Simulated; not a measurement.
# C₂H₈SSi: one molecule under many settings

Aim: run C₂H₈SSi under a spread of inputs, and see what each costs and gives.

The runs use an electronic-structure code, Gaussian basis; the settings change from run to run.

### 1 The geometry

The geometry comes from an earlier relaxation with PBE0-D4 in a triple-zeta def2 set; it is a stationary point, not always the lowest conformer.

SMILES `CC[SiH2]S`, 12 atoms, charge 0, spin multiplicity 1.

Atoms are counted from 1 here; the program's logs count them from 0.

Bond lengths: C1–C2 1.527 Å, C1–H5 1.093 Å, C1–H6 1.093 Å, C1–H7 1.093 Å, C2–Si3 1.871 Å, C2–H8 1.095 Å, C2–H9 1.096 Å, Si3–S4 2.142 Å, Si3–H10 1.489 Å, Si3–H11 1.486 Å, S4–H12 1.344 Å. Angles: C2–C1–H5 111.4°, C2–C1–H6 111.5°, C2–C1–H7 111.4°, H5–C1–H6 107.4°, H5–C1–H7 107.4°, H6–C1–H7 107.4°, C1–C2–Si3 112.8°, C1–C2–H8 111.0°, C1–C2–H9 110.5°, Si3–C2–H8 108.0°, Si3–C2–H9 108.2°, H8–C2–H9 106.1°, C2–Si3–S4 113.0°, C2–Si3–H10 109.5°, C2–Si3–H11 111.0°, S4–Si3–H10 110.4°, S4–Si3–H11 103.9°, H10–Si3–H11 108.9° and more.

### 2 r2SCANh/aug-cc-pVDZ

Options: multiplicity 3, high accuracy.

in.yaml

```yaml
crystal:
  periodic: [false, false, false]
  atoms:
    - {symbol: C, position_ang: [-0.166622, 1.719013, 0.009617]}
    - {symbol: C, position_ang: [-0.592400, 0.276287, 0.270388]}
    - {symbol: Si, position_ang: [0.772425, -0.956014, -0.077707]}
    - {symbol: S, position_ang: [0.199043, -2.978950, 0.333485]}
    - {symbol: H, position_ang: [0.674667, 2.008406, 0.644728]}
    - {symbol: H, position_ang: [0.143191, 1.864812, -1.028554]}
    - {symbol: H, position_ang: [-0.982443, 2.418162, 0.208877]}
    - {symbol: H, position_ang: [-0.911144, 0.143668, 1.309158]}
    - {symbol: H, position_ang: [-1.456803, 0.012514, -0.348998]}
    - {symbol: H, position_ang: [1.215991, -0.820193, -1.492359]}
    - {symbol: H, position_ang: [1.937563, -0.725786, 0.816042]}
    - {symbol: H, position_ang: [-0.756470, -3.017120, -0.610678]}
basis:
  gaussian: {orbitals: aug-cc-pVDZ}
magnetization: {spin_polarized: true, initial_magnetization: 2}
hamiltonian: {xc: {name: r2SCANh}}
accuracy: high
```

The run is started by

```
> dft run in.yaml --threads 4 --pin off --events-out ev --progress --plain --max-ram 10444MiB
```

Standard output:

```text
Functional definition: r2SCANh
  name "r2SCANh"
  cite "Bursch, Neugebauer, Ehlert & Grimme, J. Chem. Phys. 156, 134105 (2022) doi:10.1063/5.0086040"
  cite "Furness, Kaplan, Ning, Perdew & Sun, J. Phys. Chem. Lett. 11, 8208 (2020) doi:10.1021/acs.jpclett.0c02405"
  cite "Furness, Kaplan, Ning, Perdew & Sun, J. Phys. Chem. Lett. 11, 9248 (2020) doi:10.1021/acs.jpclett.0c03077"
  parent r2scan
  parameter a = 0.1
  parameter k0 = 0.174
  parameter k1 = 0.065
  parameter a1 = 4.9479
  exchange = (1 - a)*r2scan_x(k0 = k0, k1 = k1, a1 = a1) + a*exact_x
  correlation = r2scan_c
3444 factors; integrals over basis functions are off by at most 4.0e-9 eV
mean field evaluation 1: about -20894.4961 eV, gradient 5.2e1 eV
mean field evaluation 2: about -20780.6175 eV, gradient 1.2e2 eV
mean field evaluation 4: about -20900.2135 eV, gradient 3.1e1 eV
mean field evaluation 8: about -20910.2305 eV, gradient 3.9e-1 eV
mean field evaluation 16: about -20910.2750 eV, gradient 4.2e-3 eV
mean field evaluation 32: about -20910.2750 eV, gradient 6.2e-7 eV
mean field -20910.27496181 eV, -768.4384313533 hartree, gradient 6.9e-8 eV, S^2 2.007766; 4 other end points of the search recorded, 0 dependent functions left out
reference -20910.27497972 eV, -768.4384320113 hartree; 26, 24 occupied and 146, 148 virtual orbitals, 3444 factors
Total energy: -20910.27497972 eV, -768.4384320113 hartree
```

Wall time 28 s (4 threads of Intel Xeon Platinum 8259CL at 2.50GHz, shared host); peak memory 1.4 GiB.

⟨S²⟩ 2.008.

### 3 CAM-B3LYP/def2-TZVPP

Changes to in.yaml since step 2:

```diff
@@ -16,5 +16,4 @@
 basis:
-  gaussian: {orbitals: aug-cc-pVDZ}
-magnetization: {spin_polarized: true, initial_magnetization: 2}
-hamiltonian: {xc: {name: r2SCANh}}
-accuracy: high
+  gaussian: {orbitals: def2-TZVPP}
+hamiltonian: {xc: {name: CAM-B3LYP}}
+output: {forces: true}
```

Same command.

Standard output:

```text
Functional definition: CAM-B3LYP
  name "CAM-B3LYP"
  cite "Yanai, Tew & Handy, Chem. Phys. Lett. 393, 51 (2004) doi:10.1016/j.cplett.2004.06.011"
  cite "Iikura, Tsuneda, Yanai & Hirao, J. Chem. Phys. 115, 3540 (2001) doi:10.1063/1.1383587"
  cite "Becke, Phys. Rev. A 38, 3098 (1988) doi:10.1103/PhysRevA.38.3098"
  cite "Lee, Yang & Parr, Phys. Rev. B 37, 785 (1988) doi:10.1103/PhysRevB.37.785"
  cite "Vosko, Wilk & Nusair, Can. J. Phys. 58, 1200 (1980) doi:10.1139/p80-159"
  parameter alpha = 0.19
  parameter beta = 0.46
  parameter omega = 0.33/bohr
  parameter ac = 0.81
  # Exact exchange under (alpha + beta erf(omega r))/r, Becke's under what is left of 1/r.
  exchange = (1 - alpha - beta)*b88_x + beta*b88_x_sr(omega) + alpha*exact_x + beta*exact_x_lr(omega)
  correlation = (1 - ac)*vwn5_c + ac*lyp_c
1419 factors; their error is unknown
354 factors; integrals over basis functions are off by at most 1.2e-5 eV
mean field evaluation 1: about -20913.4734 eV, gradient 5.0e1 eV
mean field evaluation 2: about -20913.6571 eV, gradient 4.8e1 eV
mean field evaluation 4: about -20919.1109 eV, gradient 1.6e0 eV
mean field evaluation 8: about -20919.1170 eV, gradient 7.4e-2 eV
mean field evaluation 16: about -20919.1178 eV, gradient 1.3e-4 eV
mean field -20919.11780377 eV, -768.7633998011 hartree, gradient 4.1e-5 eV, S^2 0.000000; 0 other end points of the search recorded, 0 dependent functions left out
the calculation of the forces begins
reference -20919.11794674 eV, -768.7634050552 hartree; 25, 25 occupied and 233, 233 virtual orbitals, 1419 factors
Total energy: -20919.11794674 eV, -768.7634050552 hartree
Atom 0 at    -0.166622     1.719013     0.009617 Å, force     0.008399     0.151244    -0.014460 eV/Å
Atom 1 at    -0.592400     0.276287     0.270388 Å, force    -0.028041    -0.164360     0.020096 eV/Å
Atom 2 at     0.772425    -0.956014    -0.077707 Å, force     0.137028     0.068625    -0.017907 eV/Å
Atom 3 at     0.199043    -2.978950     0.333485 Å, force    -0.094676     0.005559    -0.106185 eV/Å
Atom 4 at     0.674667     2.008406     0.644728 Å, force    -0.071263    -0.017361    -0.051994 eV/Å
Atom 5 at     0.143191     1.864812    -1.028554 Å, force    -0.028806    -0.006641     0.085715 eV/Å
Atom 6 at    -0.982443     2.418162     0.208877 Å, force     0.078154    -0.053805    -0.019899 eV/Å
Atom 7 at    -0.911144     0.143668     1.309158 Å, force     0.019332     0.031977    -0.099231 eV/Å
Atom 8 at    -1.456803     0.012514    -0.348998 Å, force     0.070708     0.042052     0.063970 eV/Å
Atom 9 at     1.215991    -0.820193    -1.492359 Å, force    -0.047855    -0.014448     0.144992 eV/Å
Atom 10 at     1.937563    -0.725786     0.816042 Å, force    -0.113331    -0.010445    -0.090115 eV/Å
Atom 11 at    -0.756470    -3.017120    -0.610678 Å, force     0.070351    -0.032397     0.085019 eV/Å
Dipole moment:    -0.199016     0.293686    -0.109613 e Å
```

Run time: 5.5 s. Hardware: 4 threads of Intel Xeon Platinum 8259CL at 2.50GHz, shared host; peak memory 0.87 GiB.

Largest force 0.168 eV/Å, dipole 1.78 D.

### 4 B2GP-PLYP/aug-pcseg-2

Changes to in.yaml since step 3:

```diff
@@ -16,4 +16,4 @@
 basis:
-  gaussian: {orbitals: def2-TZVPP}
-hamiltonian: {xc: {name: CAM-B3LYP}}
+  gaussian: {orbitals: aug-pcseg-2}
+hamiltonian: {xc: {name: B2GP-PLYP}}
 output: {forces: true}
```

Same command.

Standard output:

```text
Functional definition: B2GP-PLYP
  name "B2GP-PLYP"
  cite "Karton, Tarnopolsky, Lamère, Schatz & Martin, J. Phys. Chem. A 112, 12868 (2008) doi:10.1021/jp801805p"
  cite "Becke, Phys. Rev. A 38, 3098 (1988) doi:10.1103/PhysRevA.38.3098"
  cite "Lee, Yang & Parr, Phys. Rev. B 37, 785 (1988) doi:10.1103/PhysRevB.37.785"
  parameter a = 0.65
  parameter c = 0.36
  exchange = (1 - a)*b88_x + a*exact_x
  correlation = (1 - c)*lyp_c + c*(mp2_os + mp2_ss)
2259 factors; integrals over basis functions are off by at most 1.0e-3 eV
mean field evaluation 1: about -20895.9145 eV, gradient 4.5e1 eV
mean field evaluation 2: about -20896.0561 eV, gradient 4.5e1 eV
mean field evaluation 4: about -20900.9593 eV, gradient 3.0e0 eV
mean field evaluation 8: about -20900.9913 eV, gradient 2.0e-1 eV
mean field evaluation 16: about -20900.9914 eV, gradient 8.0e-5 eV
mean field -20900.99142046 eV, -768.0972675010 hartree, gradient 9.9e-6 eV, S^2 0.000000; 0 other end points of the search recorded, 0 dependent functions left out
12 core orbitals not correlated: weight in the atoms' cores, before any rotation towards them, 1.000 or more for the frozen orbitals, at most 0.000 for the correlated occupied ones
reference -20900.99158412 eV, -768.0972735153 hartree; 13, 13 occupied and 351, 351 virtual orbitals, 2259 factors
second order -20.71744686 eV of doubles, -0.00000000 eV of singles
the calculation of the forces begins
Total energy: -20908.44986498 eV, -768.3713602818 hartree
Atom 0 at    -0.166622     1.719013     0.009617 Å, force     0.054501     0.276421    -0.039413 eV/Å
Atom 1 at    -0.592400     0.276287     0.270388 Å, force    -0.163453    -0.178976     0.066258 eV/Å
Atom 2 at     0.772425    -0.956014    -0.077707 Å, force     0.246686     0.095194    -0.072293 eV/Å
Atom 3 at     0.199043    -2.978950     0.333485 Å, force    -0.139348    -0.046940    -0.121125 eV/Å
Atom 4 at     0.674667     2.008406     0.644728 Å, force    -0.137721    -0.047098    -0.101628 eV/Å
Atom 5 at     0.143191     1.864812    -1.028554 Å, force    -0.053885    -0.024958     0.168639 eV/Å
Atom 6 at    -0.982443     2.418162     0.208877 Å, force     0.140423    -0.113058    -0.034232 eV/Å
Atom 7 at    -0.911144     0.143668     1.309158 Å, force     0.040249     0.038966    -0.160069 eV/Å
Atom 8 at    -1.456803     0.012514    -0.348998 Å, force     0.125090     0.054217     0.097708 eV/Å
Atom 9 at     1.215991    -0.820193    -1.492359 Å, force    -0.067275    -0.018188     0.191498 eV/Å
Atom 10 at     1.937563    -0.725786     0.816042 Å, force    -0.154876    -0.020666    -0.113827 eV/Å
Atom 11 at    -0.756470    -3.017120    -0.610678 Å, force     0.109607    -0.014914     0.118483 eV/Å
Dipole moment:    -0.186780     0.297379    -0.105206 e Å
```

Wall time 42 s (4 threads of Intel Xeon Platinum 8259CL at 2.50GHz, shared host); peak memory 2 GiB.

Largest force 0.284 eV/Å, dipole 1.76 D.

### 5 CAM-B3LYP/aug-pcseg-2

Set apart from the defaults: atoms shaken by 0.08 Å, a grid of angular degree 47, a point charge of 2.00 e beside it, D4 dispersion.

in.yaml

```yaml
crystal:
  periodic: [false, false, false]
  atoms:
    - {symbol: C, position_ang: [-0.243293, 1.667365, -0.084050]}
    - {symbol: C, position_ang: [-0.685720, 0.183692, 0.226049]}
    - {symbol: Si, position_ang: [0.854272, -0.892268, -0.083031]}
    - {symbol: S, position_ang: [0.190910, -3.088321, 0.160687]}
    - {symbol: H, position_ang: [0.620424, 1.936727, 0.771811]}
    - {symbol: H, position_ang: [0.274738, 1.791826, -1.017488]}
    - {symbol: H, position_ang: [-0.994074, 2.481098, 0.201068]}
    - {symbol: H, position_ang: [-0.962967, 0.084891, 1.325064]}
    - {symbol: H, position_ang: [-1.377402, -0.002744, -0.403511]}
    - {symbol: H, position_ang: [1.099391, -0.928022, -1.536609]}
    - {symbol: H, position_ang: [1.880591, -0.652129, 0.750444]}
    - {symbol: H, position_ang: [-0.862737, -3.096100, -0.715412]}
basis:
  gaussian: {orbitals: aug-pcseg-2, final_grid: {core_spheres: 20, valence_spheres: 16, degree: 47}, point_charges: [{charge: 2.00, position_ang: [6.843, 0.795, -0.371]}]}
hamiltonian: {xc: {name: CAM-B3LYP}, dispersion: d4}
```

Launched as before.

Standard output:

```text
Functional definition: CAM-B3LYP
  name "CAM-B3LYP"
  cite "Yanai, Tew & Handy, Chem. Phys. Lett. 393, 51 (2004) doi:10.1016/j.cplett.2004.06.011"
  cite "Iikura, Tsuneda, Yanai & Hirao, J. Chem. Phys. 115, 3540 (2001) doi:10.1063/1.1383587"
  cite "Becke, Phys. Rev. A 38, 3098 (1988) doi:10.1103/PhysRevA.38.3098"
  cite "Lee, Yang & Parr, Phys. Rev. B 37, 785 (1988) doi:10.1103/PhysRevB.37.785"
  cite "Vosko, Wilk & Nusair, Can. J. Phys. 58, 1200 (1980) doi:10.1139/p80-159"
  parameter alpha = 0.19
  parameter beta = 0.46
  parameter omega = 0.33/bohr
  parameter ac = 0.81
  # Exact exchange under (alpha + beta erf(omega r))/r, Becke's under what is left of 1/r.
  exchange = (1 - alpha - beta)*b88_x + beta*b88_x_sr(omega) + alpha*exact_x + beta*exact_x_lr(omega)
  correlation = (1 - ac)*vwn5_c + ac*lyp_c
1575 factors; their error is unknown
737 factors; integrals over basis functions are off by at most 3.6e-5 eV
mean field evaluation 1: about -20911.3616 eV, gradient 5.3e1 eV
mean field evaluation 2: about -20882.1575 eV, gradient 9.0e1 eV
mean field evaluation 4: about -20917.8661 eV, gradient 6.9e0 eV
mean field evaluation 8: about -20918.0110 eV, gradient 4.5e-1 eV
mean field evaluation 16: about -20918.0581 eV, gradient 5.2e-3 eV
mean field evaluation 32: about -20917.7828 eV, gradient 3.6e0 eV
mean field -20918.05804838 eV, -768.7244545089 hartree, gradient 1.2e-5 eV, S^2 0.000000; 2 other end points of the search recorded, 0 dependent functions left out
reference -20918.05823532 eV, -768.7244613790 hartree; 25, 25 occupied and 351, 351 virtual orbitals, 1575 factors
Total energy: -20918.27143757 eV, -768.7322964169 hartree
```

Run time: 31 s. Hardware: 4 threads of Intel Xeon Platinum 8259CL at 2.50GHz, shared host; peak memory 2.3 GiB.

### 6 CAM-B3LYP/6-31G*

This run has multiplicity 3, a grid of angular degree 23, relativity set to scalar.

in.yaml

```yaml
crystal:
  periodic: [false, false, false]
  atoms:
    - {symbol: C, position_ang: [-0.166622, 1.719013, 0.009617]}
    - {symbol: C, position_ang: [-0.592400, 0.276287, 0.270388]}
    - {symbol: Si, position_ang: [0.772425, -0.956014, -0.077707]}
    - {symbol: S, position_ang: [0.199043, -2.978950, 0.333485]}
    - {symbol: H, position_ang: [0.674667, 2.008406, 0.644728]}
    - {symbol: H, position_ang: [0.143191, 1.864812, -1.028554]}
    - {symbol: H, position_ang: [-0.982443, 2.418162, 0.208877]}
    - {symbol: H, position_ang: [-0.911144, 0.143668, 1.309158]}
    - {symbol: H, position_ang: [-1.456803, 0.012514, -0.348998]}
    - {symbol: H, position_ang: [1.215991, -0.820193, -1.492359]}
    - {symbol: H, position_ang: [1.937563, -0.725786, 0.816042]}
    - {symbol: H, position_ang: [-0.756470, -3.017120, -0.610678]}
basis:
  gaussian: {orbitals: "6-31G*", final_grid: {core_spheres: 8, valence_spheres: 7, degree: 23}}
magnetization: {spin_polarized: true, initial_magnetization: 2}
hamiltonian: {xc: {name: CAM-B3LYP}, pseudopotentials: {relativity: scalar}}
output: {forces: true}
```

Same command.

Standard output:

```text
Functional definition: CAM-B3LYP
  name "CAM-B3LYP"
  cite "Yanai, Tew & Handy, Chem. Phys. Lett. 393, 51 (2004) doi:10.1016/j.cplett.2004.06.011"
  cite "Iikura, Tsuneda, Yanai & Hirao, J. Chem. Phys. 115, 3540 (2001) doi:10.1063/1.1383587"
  cite "Becke, Phys. Rev. A 38, 3098 (1988) doi:10.1103/PhysRevA.38.3098"
  cite "Lee, Yang & Parr, Phys. Rev. B 37, 785 (1988) doi:10.1103/PhysRevB.37.785"
  cite "Vosko, Wilk & Nusair, Can. J. Phys. 58, 1200 (1980) doi:10.1139/p80-159"
  parameter alpha = 0.19
  parameter beta = 0.46
  parameter omega = 0.33/bohr
  parameter ac = 0.81
  # Exact exchange under (alpha + beta erf(omega r))/r, Becke's under what is left of 1/r.
  exchange = (1 - alpha - beta)*b88_x + beta*b88_x_sr(omega) + alpha*exact_x + beta*exact_x_lr(omega)
  correlation = (1 - ac)*vwn5_c + ac*lyp_c
874 factors; integrals over basis functions are off by at most 7.7e-4 eV
327 factors; integrals over basis functions are off by at most 5.1e-6 eV
mean field evaluation 1: about -20947.1195 eV, gradient 2.9e1 eV
mean field evaluation 2: about -20944.5346 eV, gradient 3.5e1 eV
mean field evaluation 4: about -20951.3963 eV, gradient 1.4e0 eV
mean field evaluation 8: about -20951.6722 eV, gradient 3.1e-1 eV
mean field evaluation 16: about -20951.9418 eV, gradient 8.0e-1 eV
mean field evaluation 32: about -20951.6344 eV, gradient 4.6e0 eV
mean field -20951.98048390 eV, -769.9710810210 hartree, gradient 5.1e-6 eV, S^2 2.004699; 4 other end points of the search recorded, 0 dependent functions left out
the calculation of the forces begins
reference -20951.98060143 eV, -769.9710853400 hartree; 26, 24 occupied and 58, 60 virtual orbitals, 874 factors
Total energy: -20951.98060143 eV, -769.9710853400 hartree
Relativity: scalar
Atom 0 at    -0.166622     1.719013     0.009617 Å, force     0.218278     0.067631    -0.021323 eV/Å
Atom 1 at    -0.592400     0.276287     0.270388 Å, force    -0.509602    -0.333150     0.112982 eV/Å
Atom 2 at     0.772425    -0.956014    -0.077707 Å, force     0.792577     0.481201     0.212087 eV/Å
Atom 3 at     0.199043    -2.978950     0.333485 Å, force     4.775763     0.025256     4.972085 eV/Å
Atom 4 at     0.674667     2.008406     0.644728 Å, force     0.042796     0.024998     0.030392 eV/Å
Atom 5 at     0.143191     1.864812    -1.028554 Å, force    -0.001163     0.001786    -0.052724 eV/Å
Atom 6 at    -0.982443     2.418162     0.208877 Å, force    -0.070798    -0.023181     0.025434 eV/Å
Atom 7 at    -0.911144     0.143668     1.309158 Å, force    -0.039528     0.084256     0.050106 eV/Å
Atom 8 at    -1.456803     0.012514    -0.348998 Å, force    -0.003787    -0.003606     0.001607 eV/Å
Atom 9 at     1.215991    -0.820193    -1.492359 Å, force    -0.127163    -0.329204    -0.023957 eV/Å
Atom 10 at     1.937563    -0.725786     0.816042 Å, force    -0.071255     0.107290    -0.173570 eV/Å
Atom 11 at    -0.756470    -3.017120    -0.610678 Å, force    -5.006119    -0.103276    -5.133119 eV/Å
Dipole moment:    -0.007456     0.471559     0.045728 e Å
```

Run time: 4.3 s. Hardware: 4 threads of Intel Xeon Platinum 8259CL at 2.50GHz, shared host; peak memory 0.26 GiB.

Largest force 7.171 eV/Å, dipole 2.28 D, ⟨S²⟩ 2.005.

### 7 wB97X/def2-TZVP

Options: charge +1, multiplicity 2, atoms shaken by 0.08 Å.

in.yaml

```yaml
crystal:
  periodic: [false, false, false]
  atoms:
    - {symbol: C, position_ang: [-0.278474, 1.716283, -0.011634]}
    - {symbol: C, position_ang: [-0.515978, 0.216805, 0.226777]}
    - {symbol: Si, position_ang: [0.859689, -0.952483, -0.045819]}
    - {symbol: S, position_ang: [0.177270, -2.943962, 0.459235]}
    - {symbol: H, position_ang: [0.695735, 2.068126, 0.511233]}
    - {symbol: H, position_ang: [0.096063, 1.781171, -0.946957]}
    - {symbol: H, position_ang: [-0.899891, 2.289647, 0.104242]}
    - {symbol: H, position_ang: [-0.855119, 0.131520, 1.265039]}
    - {symbol: H, position_ang: [-1.530668, 0.066092, -0.246640]}
    - {symbol: H, position_ang: [1.222730, -0.881729, -1.570830]}
    - {symbol: H, position_ang: [2.033121, -0.682240, 0.677068]}
    - {symbol: H, position_ang: [-0.775811, -2.956651, -0.529085]}
basis:
  gaussian: {orbitals: def2-TZVP}
total_charge: 1
magnetization: {spin_polarized: true, initial_magnetization: 1}
hamiltonian: {xc: {name: wB97X}}
output: {forces: true}
```

Launched as before.

Standard output:

```text
Functional definition: wB97X
  name "wB97X"
  cite "Chai & Head-Gordon, J. Chem. Phys. 128, 084106 (2008) doi:10.1063/1.2834918"
  cite "Becke, J. Chem. Phys. 107, 8554 (1997) doi:10.1063/1.475007"
  parameter omega = 0.3/bohr
  parameter cx = 0.157706
  parameter cx1 = 0.726479
  parameter cx2 = 1.04760
  parameter cx3 = -5.70635
  parameter cx4 = 13.2794
  parameter css1 = -4.33879
  parameter css2 = 18.2308
  parameter css3 = -31.7430
  parameter css4 = 17.2901
  parameter cos1 = 2.37031
  parameter cos2 = -11.3995
  parameter cos3 = 6.58405
  parameter cos4 = -3.78132
  # The coefficients of nought are those of the uniform gas.
  exchange = spin_sum(e_x_unif_sr(omega)*poly(b97_u_x, 1 - cx, cx1, cx2, cx3, cx4)) + cx*exact_x_sr(omega)
      + exact_x_lr(omega)
  correlation = spin_sum(e_c_pw_same_spin*poly(b97_u_same, 1, css1, css2, css3, css4))
      + integral(e_c_pw_opposite_spin*poly(b97_u_opposite, 1, cos1, cos2, cos3, cos4))
1235 factors; their error is unknown
342 factors; integrals over basis functions are off by at most 1.2e-5 eV
mean field evaluation 1: about -20898.3756 eV, gradient 4.3e1 eV
mean field evaluation 2: about -20892.5283 eV, gradient 5.0e1 eV
mean field evaluation 4: about -20907.1967 eV, gradient 3.1e0 eV
mean field evaluation 8: about -20907.3171 eV, gradient 2.5e-1 eV
mean field evaluation 16: about -20907.3376 eV, gradient 6.8e-3 eV
mean field -20907.33756161 eV, -768.3304838869 hartree, gradient 8.2e-5 eV, S^2 0.757159; 0 other end points of the search recorded, 0 dependent functions left out
the calculation of the forces begins
reference -20907.33752531 eV, -768.3304825527 hartree; 25, 24 occupied and 159, 160 virtual orbitals, 1235 factors
Total energy: -20907.33752531 eV, -768.3304825527 hartree
Atom 0 at    -0.278474     1.716283    -0.011634 Å, force    15.160786   -10.725240     0.283152 eV/Å
Atom 1 at    -0.515978     0.216805     0.226777 Å, force    -3.611658     1.088251     1.278594 eV/Å
Atom 2 at     0.859689    -0.952483    -0.045819 Å, force    -0.085984     1.543887    -2.908308 eV/Å
Atom 3 at     0.177270    -2.943962     0.459235 Å, force    -0.558449    -0.595911    -0.437397 eV/Å
Atom 4 at     0.695735     2.068126     0.511233 Å, force    -1.783492    -0.454070    -0.077346 eV/Å
Atom 5 at     0.096063     1.781171    -0.946957 Å, force     0.654318     0.530216    -3.645629 eV/Å
Atom 6 at    -0.899891     2.289647     0.104242 Å, force   -12.515796    10.392230     2.693417 eV/Å
Atom 7 at    -0.855119     0.131520     1.265039 Å, force     0.389362    -0.247513     0.343636 eV/Å
Atom 8 at    -1.530668     0.066092    -0.246640 Å, force     1.273501    -0.748576    -0.216902 eV/Å
Atom 9 at     1.222730    -0.881729    -1.570830 Å, force    -0.341847    -0.682027     1.171441 eV/Å
Atom 10 at     2.033121    -0.682240     0.677068 Å, force     1.093309    -0.043273     1.085279 eV/Å
Atom 11 at    -0.775811    -2.956651    -0.529085 Å, force     0.325951    -0.057975     0.430063 eV/Å
Dipole moment:    -0.134185    -0.710916    -0.049350 e Å
```

Run time: 13 s. Hardware: 4 threads of Intel Xeon Platinum 8259CL at 2.50GHz, shared host; peak memory 0.75 GiB.

Largest force 18.573 eV/Å, ⟨S²⟩ 0.757.

(Part 1 of 2 ends here.)
